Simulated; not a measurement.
# SnO: debugging inputs, part 2 of 2

Aim, for SnO: alter the input in ways that users do by mistake, and trace each outcome to its cause.

DFT PBE, scalar-relativistic, plane waves, PAW. Earlier steps stand in the parts before.

The input of step 2, to which the differences refer:

```yaml
crystal:
  lattice:
    - [2.736912, -2.737796, 0.0]
    - [2.736912, 2.737796, 0.0]
    - [0.0, 0.0, 10.22196]
  atoms:
    - { symbol: Sn, position: [0.736547, 0.263453, 0.863858] }
    - { symbol: Sn, position: [0.263453, 0.736547, 0.136142] }
    - { symbol: Sn, position: [0.763453, 0.236547, 0.363858] }
    - { symbol: Sn, position: [0.236547, 0.763453, 0.636142] }
    - { symbol: O, position: [0.261944, 0.238056, 0.25] }
    - { symbol: O, position: [0.738056, 0.761944, 0.75] }
    - { symbol: O, position: [0.238056, 0.261944, 0.75] }
    - { symbol: O, position: [0.761944, 0.738056, 0.25] }
basis:
  ecutwfc: 420
kpoints:
  mp_grid: { grid: [10, 10, 4] }
hamiltonian:
  xc: pbe
scf:
  occupations: { method: gaussian, width: 0.02 }
output:
  forces: true
  stress: true
  eigenvalues: true
  populations: true
  write_density: true
  write_potential: true
  elf: true
  volumetric_format: npy
```

**5. The cure for trial 2**

Contents of input.yaml:

```yaml
crystal:
  lattice:
    - [2.736912, -2.737796, 0.0]
    - [2.736912, 2.737796, 0.0]
    - [0.0, 0.0, 10.22196]
  atoms:
    - { symbol: Sn, position: [0.736547, 0.263453, 0.863858] }
    - { symbol: Sn, position: [0.263453, 0.736547, 0.136142] }
    - { symbol: Sn, position: [0.763453, 0.236547, 0.363858] }
    - { symbol: Sn, position: [0.236547, 0.763453, 0.636142] }
    - { symbol: O, position: [0.261944, 0.238056, 0.25] }
    - { symbol: O, position: [0.738056, 0.761944, 0.75] }
    - { symbol: O, position: [0.238056, 0.261944, 0.75] }
    - { symbol: O, position: [0.761944, 0.738056, 0.25] }
total_charge: 1
basis:
  ecutwfc: 420
kpoints:
  mp_grid: { grid: [10, 10, 4] }
hamiltonian:
  xc: pbe
scf:
  occupations: { method: gaussian, width: 0.05 }
output:
  forces: true
  stress: true
  eigenvalues: true
```

Launch:

```sh
$ dft run input.yaml --threads 2 --pin off --max-ram 5120MiB --backend cpu --events-out ev --progress --plain --runs-dir out
```

Output, cut to the lines that bear on the results:

```text
Warning: RAYON_NUM_THREADS=2 ignored (pool sized by the plan → 2); use --threads N
[...]
Pseudopotentials: kind: paw
Pseudopotential: Sn, paw, valence charge 14, recommended cutoff 420 eV (normal), Sn.paw
Pseudopotential: O, paw, valence charge 6, recommended cutoff 420 eV (normal), O.paw
Functional definition: PBE
[...]
Crystal: 8 atoms, lattice volume = 153.188 Å³
Basis set: ecut = 420 eV, 3027 PW (Γ), exchange–correlation on 54×54×144 points (8 copies of the dense FFT grid, shifted against one another)
Bands: 48, of which v1, the nominal top of the filled ones, is band 40 counted from 1 (39 counted from 0)
Symmetry: 8 space group operations
Space group: Cmce (ITA 64), of the structure as read, at distance tolerance 5.4e-5 Å
k-points: 93 of 400
[...]
SCF iter   1: F=—  HF=-26375.572142 eV  |F-HF|=—  |Δ(HF+E_count)|=         —  Δρ=3.26e-2  dr2=1.93e0  ethr=1.77e-3  ⟨swp⟩=6.2  Hψ=18908  notcnv=0  defer=8
[...]
SCF converged after 7 iterations
Free energy (F): -26374.823366 eV
[...]
E sigma→0 (E₀):  -26374.822463 eV
Entropy (-TS):   -0.001806 eV (-0.226 meV/atom)
Fermi energy:    7.623661 eV
[...]
--- Forces (eV/Å), atoms counted from 1 ---
  atom   1  Sn     0.00000000    -0.02174675    -0.53575280
  atom   2  Sn     0.00000000     0.02174675     0.53575280
  atom   3  Sn     0.00000000     0.02174675    -0.53575280
  atom   4  Sn     0.00000000    -0.02174675     0.53575280
  atom   5  O     -0.00000000    -0.01271342     0.00000000
  atom   6  O     -0.00000000     0.01271342     0.00000000
  atom   7  O     -0.00000000     0.01271342     0.00000000
  atom   8  O     -0.00000000    -0.01271342     0.00000000
[...]
--- Stress (GPa, compression-positive) ---
       -1.951079       0.000000       0.000000
        0.000000      -1.970075       0.000000
        0.000000       0.000000      -2.077694
  P = ⅓ Tr σ = -1.9996 GPa (-19.996 kbar)
--- Band table (eV; the first three rows and the last of 93) ---
[...]
```

Wall time 58 s (2 threads of Intel Xeon at 2.50GHz (Skylake/Cascade Lake), shared host); peak memory 0.75 GiB.

This run gives -3296.8528 eV/atom at zero smearing, pressure -2.00 GPa, largest force 0.536 eV/Å and no gap on the mesh.

**6. Trial 3**

Edit input.yaml of step 2 so:

```diff
@@ -19,3 +19,3 @@
 hamiltonian:
-  xc: pbe
+  xc: PW91x
 scf:
@@ -26,6 +26 @@
   eigenvalues: true
-  populations: true
-  write_density: true
-  write_potential: true
-  elf: true
-  volumetric_format: npy
```

Launch:

```sh
$ dft run input.yaml --threads 2 --pin off --max-ram 5120MiB --backend cpu --events-out ev --progress --plain --runs-dir out
```

Output:

```text
Error: YAML parse error: error: line 20 column 7: hamiltonian.xc: unknown variant `PW91x`, expected one of `lda`, `lda-pw`, `pw92`, `pbe`, `pbesol`, `rpbe`, `revpbe`, `blyp`, `pbe0`, `revpbe0`, `b3lyp`, `b3lyp5`, `hse06`, `wpbeh`, `hiss`, `lc_wpbe`, `cam_b3lyp`, `hf`, `r2scan`, `r2scanh`, `r2scan0`, `r2scan50`
  --> <input>:20:7
   |
18 |   mp_grid: { grid: [10, 10, 4] }
19 | hamiltonian:
20 |   xc: PW91x
   |       ^ hamiltonian.xc: unknown variant `PW91x`, expected one of `lda`, `lda-pw`, `pw92`, `pbe`, `pbesol`, `rpbe`, `revpbe`, `blyp`, `pbe0`, `revpbe0`, `b3lyp`, `b3lyp5`, `hse06`, `wpbeh`, `hiss`, `lc_wpbe`, `cam_b3lyp`, `hf`, `r2scan`, `r2scanh`, `r2scan0`, `r2scan50`
21 | scf:
22 |   occupations: { method: gaussian, width: 0.02 }
   |
```

It took 0.11 s on 2 threads of Intel Xeon at 2.50GHz (Skylake/Cascade Lake), shared host; peak memory 0.027 GiB.

Cause: The input was turned down. The fault is a functional's name that the program doesn't know. The name isn't in the program's list. The cure is a listed name.

**7. Trial 4: the input is changed**

Edit input.yaml of step 2 so:

```diff
@@ -26,6 +26,2 @@
   eigenvalues: true
-  populations: true
-  write_density: true
-  write_potential: true
-  elf: true
-  volumetric_format: npy
+  force: true
```

Launch:

```sh
$ dft run input.yaml --threads 2 --pin off --max-ram 5120MiB --backend cpu --events-out ev --progress --plain --runs-dir out
```

Output:

```text
Error: YAML parse error: error: line 27 column 3: unknown field `force`, expected one of write_density, write_potential, write_potential_components, volumetric_format, write_bands, fatbands, populations, hubbard, elf, band_densities, bader, dos, optics, efg, charged_corrections, wannier, polarization, topological_invariants, transmission, current_voltage, crpa, pair_interaction, rpa_energy, embedding, core_levels, xc_energy_on_converged_density, boltztrap, local_orbitals, orbitals, eigenstates, states_by_energy, atomic_orbital_hamiltonian, active_space, given_orbital_levels, support_matrices, forces, stress, cutoff_correction, eigenvalues, band_residual_tolerance, publish_guard_bands
  --> <input>:27:3
   |
25 |   stress: true
26 |   eigenvalues: true
27 |   force: true
   |   ^ unknown field `force`, expected one of write_density, write_potential, write_potential_components, volumetric_format, write_bands, fatbands, populations, hubbard, elf, band_densities, bader, dos, optics, efg, charged_corrections, wannier, polarization, topological_invariants, transmission, current_voltage, crpa, pair_interaction, rpa_energy, embedding, core_levels, xc_energy_on_converged_density, boltztrap, local_orbitals, orbitals, eigenstates, states_by_energy, atomic_orbital_hamiltonian, active_space, given_orbital_levels, support_matrices, forces, stress, cutoff_correction, eigenvalues, band_residual_tolerance, publish_guard_bands
28 | checkpoint: { write: ck, compress: false, write_wavefunctions: fals…
   |
```

It took 0.11 s on 2 threads of Intel Xeon at 2.50GHz (Skylake/Cascade Lake), shared host; peak memory 0.028 GiB.

What went wrong: The input was turned down. The fault is a key that the program doesn't know. The parser takes only the keys that it knows. Remedy: the key removed, its setting being given under the right name.

**8. Trial 5: the input is changed**

Edit input.yaml of step 2 so:

```diff
@@ -15,3 +15,3 @@
 basis:
-  ecutwfc: 420
+  ecutwfc: 110
 kpoints:
@@ -22,2 +22,3 @@
   occupations: { method: gaussian, width: 0.02 }
+  max_iter: 71
 output:
@@ -26,6 +27 @@
   eigenvalues: true
-  populations: true
-  write_density: true
-  write_potential: true
-  elf: true
-  volumetric_format: npy
```

Launch:

```sh
$ dft run input.yaml --threads 2 --pin off --max-ram 5120MiB --backend cpu --events-out ev --progress --plain --runs-dir out
```

Output, cut to the lines that bear on the results:

```text
Warning: basis.ecutwfc = 110 eV is below the records' recommended 420 eV, and the density's cutoff is lower with it unless basis.ecutrho_ratio is high enough to keep the records' density cutoff: compare with a run at a higher cutoff
Warning: RAYON_NUM_THREADS=2 ignored (pool sized by the plan → 2); use --threads N
[...]
Pseudopotentials: kind: paw
Pseudopotential: Sn, paw, valence charge 14, recommended cutoff 420 eV (normal), Sn.paw
Pseudopotential: O, paw, valence charge 6, recommended cutoff 420 eV (normal), O.paw
Functional definition: PBE
[...]
Crystal: 8 atoms, lattice volume = 153.188 Å³
Basis set: ecut = 110 eV, 405 PW (Γ), exchange–correlation on 30×30×72 points (8 copies of the dense FFT grid, shifted against one another)
Bands: 48, of which v1, the nominal top of the filled ones, is band 40 counted from 1 (39 counted from 0)
Symmetry: 8 space group operations
Space group: Cmce (ITA 64), of the structure as read, at distance tolerance 5.4e-5 Å
k-points: 93 of 400
[...]
SCF iter  11: F=-25500.823603 eV  HF=-25500.823603 eV  |F-HF|=4.65e-9  |Δ(HF+E_count)|=   1.58e-7  Δρ=2.54e-6  dr2=6.10e-9  ethr=1.25e-10  ⟨swp⟩=10.5  Hψ=17794  notcnv=0
[...]
SCF converged after 11 iterations
Free energy (F): -25500.823603 eV
[...]
E sigma→0 (E₀):  -25500.823603 eV
Entropy (-TS):   -0.000000 eV (-0.000 meV/atom)
Fermi energy:    8.171847 eV
[...]
--- Forces (eV/Å), atoms counted from 1 ---
  atom   1  Sn     0.00000000     0.75375236    -0.02379357
  atom   2  Sn    -0.00000000    -0.75375236     0.02379357
  atom   3  Sn     0.00000000    -0.75375236    -0.02379357
  atom   4  Sn     0.00000000     0.75375236     0.02379357
  atom   5  O     -0.00000000     0.25114086     0.00000000
  atom   6  O      0.00000000    -0.25114086     0.00000000
  atom   7  O     -0.00000000    -0.25114086    -0.00000000
  atom   8  O      0.00000000     0.25114086    -0.00000000
[...]
--- Stress (GPa, compression-positive) ---
      -49.294982       0.000000       0.000000
        0.000000     -44.735315       0.000000
        0.000000       0.000000     -33.203080
  P = ⅓ Tr σ = -42.4111 GPa (-424.111 kbar)
--- Band table (eV; the first three rows and the last of 93) ---
[...]
```

It took 17 s on 2 threads of Intel Xeon at 2.50GHz (Skylake/Cascade Lake), shared host; peak memory 0.4 GiB.

What went wrong: The run ends without an error, yet its numbers are not those of the crystal and state that were meant. The fault is a cutoff far under the potentials' need. The plane waves can't represent the pseudo-wavefunctions. It gives an energy at zero smearing 108 eV per atom above the sound run's, a pressure of -42.4 GPa against -0.4, a largest force of 0.75 eV/Å against 0.10 and a gap of 0.09 eV against 0.53 eV. The cure is the recommended cutoff.

**9. Trial 6**

Edit input.yaml of step 2 so:

```diff
@@ -12,3 +12,3 @@
     - { symbol: O, position: [0.738056, 0.761944, 0.75] }
-    - { symbol: O, position: [0.238056, 0.261944, 0.75] }
+    - { symbol: O, position: [0.238056, 0.261944, 0.75], spin: 2.0 }
     - { symbol: O, position: [0.761944, 0.738056, 0.25] }
@@ -27,5 +27,3 @@
   populations: true
-  write_density: true
-  write_potential: true
-  elf: true
-  volumetric_format: npy
+magnetization:
+  spin_polarized: false
```

Launch:

```sh
$ dft run input.yaml --threads 2 --pin off --max-ram 5120MiB --backend cpu --events-out ev --progress --plain --runs-dir out
```

Output:

```text
Error: inconsistent input (magnetization.spin_polarized): false but per-atom `spin:`, `per_species`, `initial_magnetization`, `magnetic_field`, or `spin_locking` is set
```

Wall time 0.1 s (2 threads of Intel Xeon at 2.50GHz (Skylake/Cascade Lake), shared host); peak memory 0.038 GiB.

Cause: The input was turned down. The fault is starting moments without spin polarisation. Moments need two spin channels. The cure is the moments removed, as the crystal is non-magnetic.

**10. Outcome**

The summary covers parts 1 to 2.

```
quantity                                                                 value
 trial 1  an SCF threshold too tight for the iterations allowed: not converged
 trial 2            a charge on a gapped cell under fixed occupations: refused
 trial 3            a functional's name that the program doesn't know: refused
 trial 4                          a key that the program doesn't know: refused
 trial 5      a cutoff far under the potentials' need: converged, wrong result
 trial 6                   starting moments without spin polarisation: refused
```

What this shows: Of the 6 altered inputs in this session: 4 refused, 1 not converged or ended by an error and 1 finished with a wrong result. Those that finish are the dangerous kind: their numbers look like results, and only the log's warnings or a comparison with a sound run give them away. In some runs cutoff or mesh lie under the advised values, so their numbers carry a basis error. The final runs have no spin polarisation, so a magnetic state may lie lower.

These are semilocal Kohn-Sham gaps, which aren't the measured quantity. Such gaps usually fall short of the measured ones. Spin-orbit coupling is left out, though the cell holds Sn; it can move the gap. In a charged cell the pressure and stress hold a term of the neutralising background, so they aren't those of the solid.
